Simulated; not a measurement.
# Th2Ge3 (P-6m2): exact exchange against the cheap answer, part 4 of 4

How far do hybrid functionals move Th2Ge3 (P-6m2) from its cheap description, and at what price?

DFT at several levels, plane waves, PAW.

## (5) HSE06 form (screening 0.6 Å⁻¹)

File input.yaml:

```yaml
crystal:
  lattice:
    - [4.3081604847, 0.0, 0.0]
    - [-2.1540802423, 3.7309764233, 0.0]
    - [0.0, 0.0, 7.8998830116]
  atoms:
    - { symbol: Ge, position: [0.3333333333, 0.6666666667, 0.5] }
    - { symbol: Ge, position: [0.6666666667, 0.3333333333, 0.0] }
    - { symbol: Ge, position: [0.6666666667, 0.3333333333, 0.5] }
    - { symbol: Th, position: [0.0, 0.0, 0.2353687053] }
    - { symbol: Th, position: [0.0, 0.0, 0.7646312947] }
basis:
  ecutwfc: 420
  ecutrho_ratio: 4
kpoints:
  mp_grid: { grid: [6, 6, 2] }
hamiltonian:
  xc: { preset: hse06, exx: { coeff: 0.25, omega: 0.6 } }
scf:
  occupations: { method: gaussian, width: 0.05 }
  n_extra_bands: 15
output:
  forces: true
  stress: true
  eigenvalues: true
  populations: true
  hubbard: { sites: [{ species: Th, l: f }] }
  dos: { projected: true, de: 0.02 }
```

Command:

```bash
> dft run input.yaml --threads 8 --pin off --max-ram 12288MiB --backend cpu --events-out ev --progress --plain --runs-dir out
```

Output:

```text
Warning: output.stress: scf.convergence.dr2_threshold = 1e-7 eV (the SCF's general default) is looser than the 5e-10 eV advised for a printed stress (1e-10 eV for each atom of the cell: 5). What an SCF threshold leaves in a stress goes as its square root, and in the free energy as the threshold itself, and one threshold admits the most on a small cell: of the crystals measured, under no hybrid functional and no lock of the moments, on runs that ended without the residual-converged pass, on stresses that held no estimate of that error, the worst erred by over 100 MPa in a component at 1e-7 eV an atom and by under 5 at 1e-10. Set scf.convergence.dr2_threshold to 5e-10 eV or tighter. The threshold is an SCF's pass mark: one that does not reach it within its budget of iterations ends unconverged, or closes short of it on a stop that the run arms, and scf.convergence.dr2_threshold's page says what that costs each kind of run
Warning: output.stress: scf.exx.energy_threshold = 1e-6 eV is looser than the 5e-8 eV advised for a stress under a hybrid functional (1e-8 eV for each atom of the cell: 5). Every SCF of the exchange loop can meet its threshold on dr2 while the loop round them stops early: no threshold on dr2 bounds what that leaves in the stress. Set scf.exx.energy_threshold to 5e-8 eV or tighter. The threshold is the loop's pass mark: a loop that does not reach it within its budget of cycles ends unconverged, and scf.exx.energy_threshold's page has the law
Warning: RAYON_NUM_THREADS=8 ignored (pool sized by the plan → 8); use --threads N
Th: projections on atomic orbitals take those of the free atom [Xe 4f14 5d10] 5f0 6s2 6p6 6d2 7s2, of charge +0.00 (hamiltonian.pseudopotentials.projection_atoms); the dataset's partial waves leave at most 9.8e-5 of an orbital's norm unspanned inside its sphere
scf.n_extra_bands = 15 over 33 filled bands (N_el = 66.0): the run solves 48 bands
Engine: dft, aarch64-unknown-linux-gnu
Pseudopotentials: kind: paw
Pseudopotential: Ge, paw, valence charge 14, recommended cutoff 420 eV (normal), Ge.paw
Pseudopotential: Th, paw, valence charge 12, recommended cutoff 420 eV (normal), Th.paw
Functional definition: unnamed
  parameter a_1 = 0.25
  parameter omega_1 = 0.6/angstrom
  exchange = pbe_x + (-a_1)*pbe_x_sr(omega_1) + a_1*exact_x_sr(omega_1)
  correlation = pbe_c
Crystal: 5 atoms, lattice volume = 126.980 Å³
Basis set: ecut = 420 eV, 2409 PW (Γ), exchange–correlation on 60×60×108 points (8 copies of the dense FFT grid, shifted against one another)
Bands: 48, of which v1, the nominal top of the filled ones, is band 33 counted from 1 (32 counted from 0)
Symmetry: 12 space group operations
Space group: P-6m2 (ITA 187), of the structure as read, at distance tolerance 5.0e-5 Å
k-points: 14 of 72 (time reversal used)
Non-local potential: Ge, projectors of the file, l = 0: 2, l = 1: 2, l = 2: 3, l = 3: 1
Non-local potential: Th, projectors of the file, l = 0: 3, l = 1: 2, l = 2: 2, l = 3: 3
PAW form: soft (Blöchl's): semilocal exchange-correlation on the pseudo side does not see the compensation charge
PAW frozen core: Ge, regenerated for the run's functional, and the local potential with it (the file was generated under x = pbe(κ = 0.804, μ = 0.2195149727645171), c = pbe(β = 0.06672455060314922))
PAW frozen core: Th, regenerated for the run's functional, and the local potential with it (the file was generated under x = pbe(κ = 0.804, μ = 0.2195149727645171), c = pbe(β = 0.06672455060314922))
PAW one-centre angular grid: Ge, 590 points (default); XC on 64 Gauss nodes
PAW one-centre angular grid: Th, 590 points (default); XC on 64 Gauss nodes
Initial density: superposition of atomic densities (neutral atoms: chi_scale 0, normalization atom), corrected by the library's trained network
Initial wavefunctions: pseudopotential atomic-orbital guess
Functional: x = pbe(κ = 0.804, μ = 0.2195149727645171), c = pbe(β = 0.06672455060314922), warm-up for x = pbe(κ = 0.804, μ = 0.2195149727645171) + 0.25 (exact − pbe) at short range (hse, ω = 0.6 Å⁻¹), c = pbe(β = 0.06672455060314922)
SCF iter   1: F=—  HF=-39354.894937 eV  |F-HF|=—  |Δ(HF+E_count)|=         —  Δρ=4.85e-3  dr2=9.67e-2  ethr=1.77e-3  ⟨swp⟩=5.1  Hψ=2785  notcnv=0
preconditioner: auto → Kerker (q_TF=auto, 2.446 Å⁻¹)  [metal: Δε(μ)=0.042 eV  Ē_g=18.188 eV  σ=0.050 eV  W_gap=0.39  n_scr=36 (ndim 8)  ℏωp=25.9 eV  f_vac=0.000  D(μ)=3.61/eV (n_scr^D=22)]
SCF iter   2: F=—  HF=-39354.889754 eV  |F-HF|=—  |Δ(HF+E_count)|=   5.18e-3  Δρ=3.06e-3  dr2=4.60e-2  ethr=1.46e-4  ⟨swp⟩=2.2  Hψ=1317  notcnv=0
iter 3 solved again at ethr=1.59e-6 eV; its pass at ethr=6.97e-5 eV (dr2=1.05e-3 eV) is discarded
SCF iter   3: F=—  HF=-39354.887274 eV  |F-HF|=—  |Δ(HF+E_count)|=   2.48e-3  Δρ=1.25e-3  dr2=1.11e-3  ethr=1.59e-6  ⟨swp⟩=4.2  Hψ=3262  notcnv=0
SCF iter   4: F=—  HF=-39354.885969 eV  |F-HF|=—  |Δ(HF+E_count)|=   1.31e-3  Δρ=5.21e-4  dr2=3.82e-4  ethr=1.59e-6  ⟨swp⟩=3.4  Hψ=1464  notcnv=0
SCF iter   5: F=—  HF=-39354.885947 eV  |F-HF|=—  |Δ(HF+E_count)|=   2.20e-5  Δρ=1.61e-4  dr2=1.53e-4  ethr=5.79e-7  ⟨swp⟩=5.0  Hψ=1328  notcnv=0
SCF iter   6: F=—  HF=-39354.885930 eV  |F-HF|=—  |Δ(HF+E_count)|=   1.70e-5  Δρ=6.26e-5  dr2=2.23e-5  ethr=2.31e-7  ⟨swp⟩=3.5  Hψ=1207  notcnv=0
SCF iter   7: F=—  HF=-39354.885929 eV  |F-HF|=—  |Δ(HF+E_count)|=   8.77e-7  Δρ=3.38e-5  dr2=2.09e-6  ethr=3.38e-8  ⟨swp⟩=4.0  Hψ=1385  notcnv=0
SCF iter   8: F=—  HF=-39354.885928 eV  |F-HF|=—  |Δ(HF+E_count)|=   1.21e-6  Δρ=1.16e-5  dr2=2.03e-7  ethr=3.16e-9  ⟨swp⟩=4.3  Hψ=1649  notcnv=0
SCF iter   9: F=—  HF=-39354.885928 eV  |F-HF|=—  |Δ(HF+E_count)|=   2.23e-8  Δρ=3.86e-6  dr2=7.37e-8  ethr=3.07e-10  ⟨swp⟩=4.0  Hψ=1418  notcnv=0
[... 3 lines left out ...]
SCF 1 converged in 12 iterations: F = -39354.885928 eV  dr2 = 2.05e-10
Initial density: handed on by an earlier stage of this run
Initial wavefunctions: those handed on with the density
Functional: x = pbe(κ = 0.804, μ = 0.2195149727645171) + 0.25 (exact − pbe) at short range (hse, ω = 0.6 Å⁻¹), c = pbe(β = 0.06672455060314922)
Exchange kernel: α = 0.2500, screened, ω = 0.6000 Å⁻¹, Wigner–Seitz truncation, v(0) = 125.6606 eV·Å³, q-mesh 6×6×2, nearest image of the exchange supercell L = 15.80 Å, pair-density grid 20×20×36, without the augmentation charges, whose exchange is taken in its separable form by FFT convolution over the k-point mesh (sized by the pseudopotential files, 25×25×54 at the most), smooth part of the exact exchange by density-matrix convolution
Frozen-core exchange: fock
[... 2 lines left out ...]
eigensolver tolerance schedule calibrated: the retry pair's looser diagonalisation under-reported the residual by θ = 0.46 (0.16/decade); ethr = c·dr2/N_el runs at the constant in force after the calibration composes with the one it found (an armed cap, an earlier calibration), c = 4.0e-2
preconditioner: auto → none  [insulator: Δε(μ)=0.060 eV  Ē_g=6.750 eV  σ=0.050 eV  W_gap=0.53  n_scr=36 (ndim 8)  ℏωp=14.7 eV  f_vac=0.000  D(μ)=3.93/eV (n_scr^D=34)]
[... 1 line left out ...]
preconditioner: auto → Kerker (q_TF=auto, 2.446 Å⁻¹)  [metal: Δε(μ)=0.028 eV  Ē_g=6.416 eV  σ=0.050 eV  W_gap=0.30  n_scr=36 (ndim 8)  ℏωp=14.7 eV  f_vac=0.000  D(μ)=5.50/eV (n_scr^D=36)]
[... 4 lines left out ...]
SCF iter   7: F=—  HF=-39361.841974 eV  |F-HF|=—  |Δ(HF+E_count)|=   1.93e-4  Δρ=1.02e-4  dr2=4.12e-5  ethr=3.72e-9  ⟨swp⟩=6.4  Hψ=2796  notcnv=0  defer=1
SCF iter   8: F=-39361.841962 eV  HF=-39361.841962 eV  |F-HF|=4.31e-7  |Δ(HF+E_count)|=   1.14e-5  Δρ=2.44e-5  dr2=1.20e-6  ethr=3.72e-9  ⟨swp⟩=5.7  Hψ=1804  notcnv=0
SCF 2 stopped early in 8 iterations: F = -39361.841962 eV  dr2 = 1.20e-6
  Residual-converged pass: ⟨swp⟩=4.0  Hψ=1515  notcnv=0  max |occ|·‖R‖ = 6.6e-6 eV (tolerance 6.7e-6 eV)  dr2=1.21e-6  dr2_onsite=3.46e-8  max |Δocc| = 3.7e-9
hybrid outer 1: dexx = +1.127e-2 eV, tail = 4.07e-5 eV
Exchange kernel: α = 0.2500, screened, ω = 0.6000 Å⁻¹, Wigner–Seitz truncation, v(0) = 125.6606 eV·Å³, q-mesh 6×6×2, nearest image of the exchange supercell L = 15.80 Å, pair-density grid 20×20×36, without the augmentation charges, whose exchange is taken in its separable form by FFT convolution over the k-point mesh (sized by the pseudopotential files, 25×25×54 at the most), smooth part of the exact exchange by density-matrix convolution
Frozen-core exchange: fock
SCF iter   1: F=—  HF=-39361.842184 eV  |F-HF|=—  |Δ(HF+E_count)|=         —  Δρ=4.42e-5  dr2=1.38e-6  ethr=3.08e-7  ⟨swp⟩=8.0  Hψ=2053  notcnv=0
preconditioner: auto → Kerker (q_TF=auto, 2.446 Å⁻¹)  [metal: Δε(μ)=0.026 eV  Ē_g=6.506 eV  σ=0.050 eV  W_gap=0.27  n_scr=36 (ndim 8)  ℏωp=14.7 eV  f_vac=0.000  D(μ)=5.21/eV (n_scr^D=36)]
SCF iter   2: F=—  HF=-39361.842184 eV  |F-HF|=—  |Δ(HF+E_count)|=   3.40e-7  Δρ=1.44e-5  dr2=2.84e-7  ethr=1.68e-9  ⟨swp⟩=4.3  Hψ=1863  notcnv=0
SCF iter   3: F=—  HF=-39361.842184 eV  |F-HF|=—  |Δ(HF+E_count)|=   3.95e-7  Δρ=9.05e-6  dr2=1.23e-7  ethr=3.53e-10  ⟨swp⟩=6.8  Hψ=2086  notcnv=0
SCF iter   4: F=—  HF=-39361.842184 eV  |F-HF|=—  |Δ(HF+E_count)|=   1.50e-8  Δρ=4.17e-6  dr2=2.58e-8  ethr=1.77e-10  ⟨swp⟩=3.1  Hψ=1208  notcnv=0
SCF iter   5: F=—  HF=-39361.842184 eV  |F-HF|=—  |Δ(HF+E_count)|=   1.56e-8  Δρ=1.66e-6  dr2=4.14e-9  ethr=2.97e-11  ⟨swp⟩=4.1  Hψ=1649  notcnv=0
SCF iter   6: F=—  HF=-39361.842184 eV  |F-HF|=—  |Δ(HF+E_count)|=   6.90e-9  Δρ=6.79e-7  dr2=1.20e-9  ethr=5.02e-12  ⟨swp⟩=6.4  Hψ=2314  notcnv=0  defer=1
SCF iter   7: F=—  HF=-39361.842184 eV  |F-HF|=—  |Δ(HF+E_count)|=  2.62e-10  Δρ=3.09e-7  dr2=5.26e-10  ethr=1.68e-12  ⟨swp⟩=2.1  Hψ=1142  notcnv=0
SCF iter   8: F=-39361.842184 eV  HF=-39361.842184 eV  |F-HF|=5.82e-11  |Δ(HF+E_count)|=  4.37e-11  Δρ=1.15e-7  dr2=4.67e-11  ethr=1.00e-12  ⟨swp⟩=3.3  Hψ=1244  notcnv=0
SCF 3 converged in 8 iterations: F = -39361.842184 eV  dr2 = 4.67e-11
  Residual-converged pass: ⟨swp⟩=3.3  Hψ=1473  notcnv=0  max |occ|·‖R‖ = 2.6e-7 eV (tolerance 2.7e-7 eV)  dr2=4.59e-11  dr2_onsite=4.50e-11  max |Δocc| = 4.3e-12
hybrid outer 2: dexx = +5.287e-7 eV, tail = 1.33e-8 eV, Δε = 2.00e-3 eV (about 4.57e-5 eV left of the loop's levels), ΔF = 2.40e-3 eV/Å (tail 4.21e-4)
hybrid SCF converged: 2 outer / 16 inner (+12 warm-up), last move |dexx| = 5.29e-7 eV, tail = 1.33e-8 eV
Stability not checked: this state was not tested for a lower state beside it, because the functional holds exact exchange (a hybrid, or Hartree-Fock), whose exchange loop this test does not read (fock_operator; see scf.lower_state_search)
Free energy (F): -39361.842184 eV
Frozen-core exchange: fock
Harris-Foulkes:  -39361.842184 eV  (|F-HF|=5.82e-11)
Internal energy: -39361.835676 eV  (E = F + TS)
E sigma→0 (E₀):  -39361.838930 eV
Entropy (-TS):   -0.006509 eV (-1.302 meV/atom)
Fermi energy:    12.648322 eV
--- Per-component energies (eV) ---
  E_band       = -441.605222
  E_kinetic    = 778.933570
  E_local      = -8381.548439  (includes V_loc(G=0)·N_el)
  E_nonlocal   = 1567.419884
  E_hartree    = 3640.313408
  E_xc         = -841.961844
  E_vxc        = -467.315915  (∫ρ·V_xc dr)
  E_exx        = -164.861401  (= α·E_x^exact, valence–valence)
  E_paw        = -30158.016799  (= ΣΔE_a)
  E_vpaw       = -889.999395  (= ΣTr[D̂ρ^β])
  E_aug_tail   = 0.000932  (compensation charges beyond the density's cutoff)
  E_ewald      = -5800.173736
  E_core_change = -1.941251  (= ΣΔE_core)
  E_smearing   = -0.006509  (= −TS)
  E_closure    = 0.000001  (closes the sum)
  Σ components = -39361.842184   (vs F -39361.842184, Δ=0.00e0)
--- Forces (eV/Å), atoms counted from 1 ---
  atom   1  Ge    -0.00000000     0.00000000     0.00000000
  atom   2  Ge    -0.00000000     0.00000000     0.00000000
  atom   3  Ge     0.00000000    -0.00000000     0.00000000
  atom   4  Th     0.00000000    -0.00000000     0.10170753
  atom   5  Th     0.00000000    -0.00000000    -0.10170753
  max |Σ_I F_I| component: 6.71e-17 eV/Å
--- Stress (GPa, compression-positive) ---
       -0.655442      -0.000000       0.000000
       -0.000000      -0.655442       0.000000
        0.000000       0.000000       0.592325
  P = ⅓ Tr σ = -0.2395 GPa (-2.395 kbar)
--- Band table (eV; the first three rows and the last of 14) ---
  k-point 0: bands = ["-29.1489", "-29.1159", "-14.6813", "-14.6813", "-14.6012", "-14.5812", "-14.5812", "-14.5675", "-14.5675", "-14.4766", "-14.4766", "-14.4194", "-13.1327", "-13.1327", "-13.1248", "-13.1248", "-13.1210", "-6.6484", "-5.9228", "-5.9228", "-5.8388", "-5.8388", "-5.8089", "0.3413", "4.7462", "7.4530", "9.4577", "9.4577", "9.5693", "11.3858", "11.5640", "11.5640", "12.1835", "12.6907", "12.6907", "13.4836", "13.4836", "13.9224", "14.6436", "14.7042", "14.7042", "14.9188", "15.2637", "15.2637", "15.6396", "15.6396", "15.8862", "15.9023"]
  k-point 1: bands = ["-29.1419", "-29.1230", "-14.6813", "-14.6813", "-14.6012", "-14.5812", "-14.5812", "-14.5675", "-14.5675", "-14.4766", "-14.4766", "-14.4194", "-13.1327", "-13.1327", "-13.1248", "-13.1248", "-13.1210", "-6.3416", "-6.1745", "-5.8968", "-5.8968", "-5.8654", "-5.8654", "0.5271", "4.2732", "8.7969", "9.4714", "9.4997", "9.4997", "10.0352", "11.6918", "11.6918", "12.3077", "12.3077", "13.0736", "13.5496", "13.6437", "13.8693", "13.8693", "14.7917", "14.7917", "14.8054", "14.8054", "15.2320", "15.6319", "15.6319", "15.8918", "15.8967"]
  k-point 2: bands = ["-29.1447", "-29.1120", "-14.7072", "-14.7019", "-14.6155", "-14.5846", "-14.5771", "-14.5388", "-14.5282", "-14.4814", "-14.4735", "-14.4222", "-13.1330", "-13.1327", "-13.1249", "-13.1239", "-13.1205", "-6.5980", "-6.0620", "-5.9513", "-5.9467", "-5.8599", "-5.7872", "0.6494", "4.7426", "7.0239", "7.9467", "9.1039", "10.8949", "11.4792", "11.5014", "11.5632", "11.9079", "12.7673", "13.4103", "13.4432", "13.8340", "14.2891", "14.7420", "14.8374", "14.9003", "15.0939", "15.2501", "15.3858", "15.6352", "15.6656", "15.8601", "15.9701"]
  k-point 13: bands = ["-29.1235", "-29.1049", "-14.7968", "-14.6849", "-14.6600", "-14.5984", "-14.5328", "-14.5289", "-14.4632", "-14.4601", "-14.4516", "-14.4417", "-13.1350", "-13.1320", "-13.1231", "-13.1218", "-13.1193", "-6.2385", "-6.2102", "-6.1969", "-6.1831", "-6.1737", "-5.9555", "2.9145", "2.9295", "5.1083", "7.5016", "9.9720", "10.3717", "10.7388", "10.9898", "11.0440", "12.8826", "14.1153", "14.2546", "14.3560", "14.6905", "15.0065", "15.1925", "15.2093", "15.2852", "15.4043", "15.4658", "15.6256", "15.6778", "15.7527", "15.9423", "16.5906"]
--- Löwdin populations: 5 sites ---
  site symbol       q [e]
     0     Ge     14.1193
     1     Ge     14.4414
     2     Ge     14.0582
     3     Th     11.6283
     4     Th     11.6283
  spilling = 0.001886 (of n_electrons = 66.000000)
--- Occupation matrices: 2 shells (Löwdin-built; ε = 2.00e-2, provisional) ---
  Th3 f_5F: site group C3v (3m)
  Th3 f_5F -      Tr n = 0.2054  λ = 0.016 0.016 0.030 0.030 0.033 0.041 0.041  [7× z3 0.14 E(0.57)]
  Th4 f_5F: site group C3v (3m)
  Th4 f_5F -      Tr n = 0.2054  λ = 0.016 0.016 0.030 0.030 0.033 0.041 0.041  [7× z3 0.14 E(0.57)]
  Tr n, λ and their labels are of the run-group-symmetrised matrices; stabiliser: 24 of 24 elements of G0×{1,Θ} (closed), max defect 2.6e-16 at τ = 4.2e-3
```

Run time: 29 s. Hardware: 8 threads of Arm Neoverse V1, shared host; peak memory 2.5 GiB.

Read off: volume 25.396 Å³/atom, pressure -0.24 GPa, no gap.

Counts of states by energy window, in eV from the Fermi level:

| from | to | total | Th 5f | Th 6d | Ge 4p |
| --- | --- | --- | --- | --- | --- |
| -7 | -6 | 0.30 | 0.01 | 0.04 | 0.10 |
| -6 | -5 | 0.33 | 0.01 | 0.04 | 0.17 |
| -5 | -4 | 1.76 | 0.04 | 0.26 | 1.27 |
| -4 | -3 | 1.78 | 0.04 | 0.42 | 1.06 |
| -3 | -2 | 2.61 | 0.06 | 0.97 | 1.28 |
| -2 | -1 | 3.87 | 0.18 | 1.61 | 1.68 |
| -1 | 0 | 3.81 | 0.41 | 1.47 | 1.61 |
| 0 | 1 | 2.37 | 0.60 | 0.91 | 0.57 |
| 1 | 2 | 5.23 | 2.17 | 2.08 | 0.45 |

Below -7 eV the file holds 3.5 more states, down to its end at -10 eV.

## (6) All levels side by side

This closing draws on all 4 parts.

| level | exact exchange | gap on the mesh (eV) | change of gap (eV) | pressure (GPa) | wall time | CPU time |
| --- | --- | --- | --- | --- | --- | --- |
| PBE | 0.00 | metal | 0 | 0.2 | 1.6 s | 11 s |
| HSE06 form (fraction 0.2) | 0.20 | metal | 0 | -0.8 | 29 s | 3.4 min |
| HSE06 | 0.25 | metal | 0 | -1.1 | 31 s | 3.5 min |
| HSE06 form (screening 0.6 Å⁻¹) | 0.25 | metal | 0 | -0.2 | 29 s | 3.3 min |

Changes count from PBE. Times are on 8 threads of Arm Neoverse V1, shared host; the hybrid runs also made densities of states.

Every hybrid shown leaves the cell metallic on this mesh. The pressure spans -1.1 to 0.2 GPa, negative where a level wants a smaller cell on this coarse mesh, whose own error is in all of them. «metal» means no gap on the mesh; bands that overlap can still move apart without opening one. The median run with exact exchange took 19 times the CPU time of the cheap one. Gaps are over this coarse mesh alone, and total energies of different levels can't be compared. Spin–orbit coupling is left out, though the cell holds Th; in elements this heavy it can shift levels and gaps by tenths of an eV. The program warned that the SCF threshold is loose for the stress of this hybrid run. For a metal under a hybrid functional this mesh is coarse.
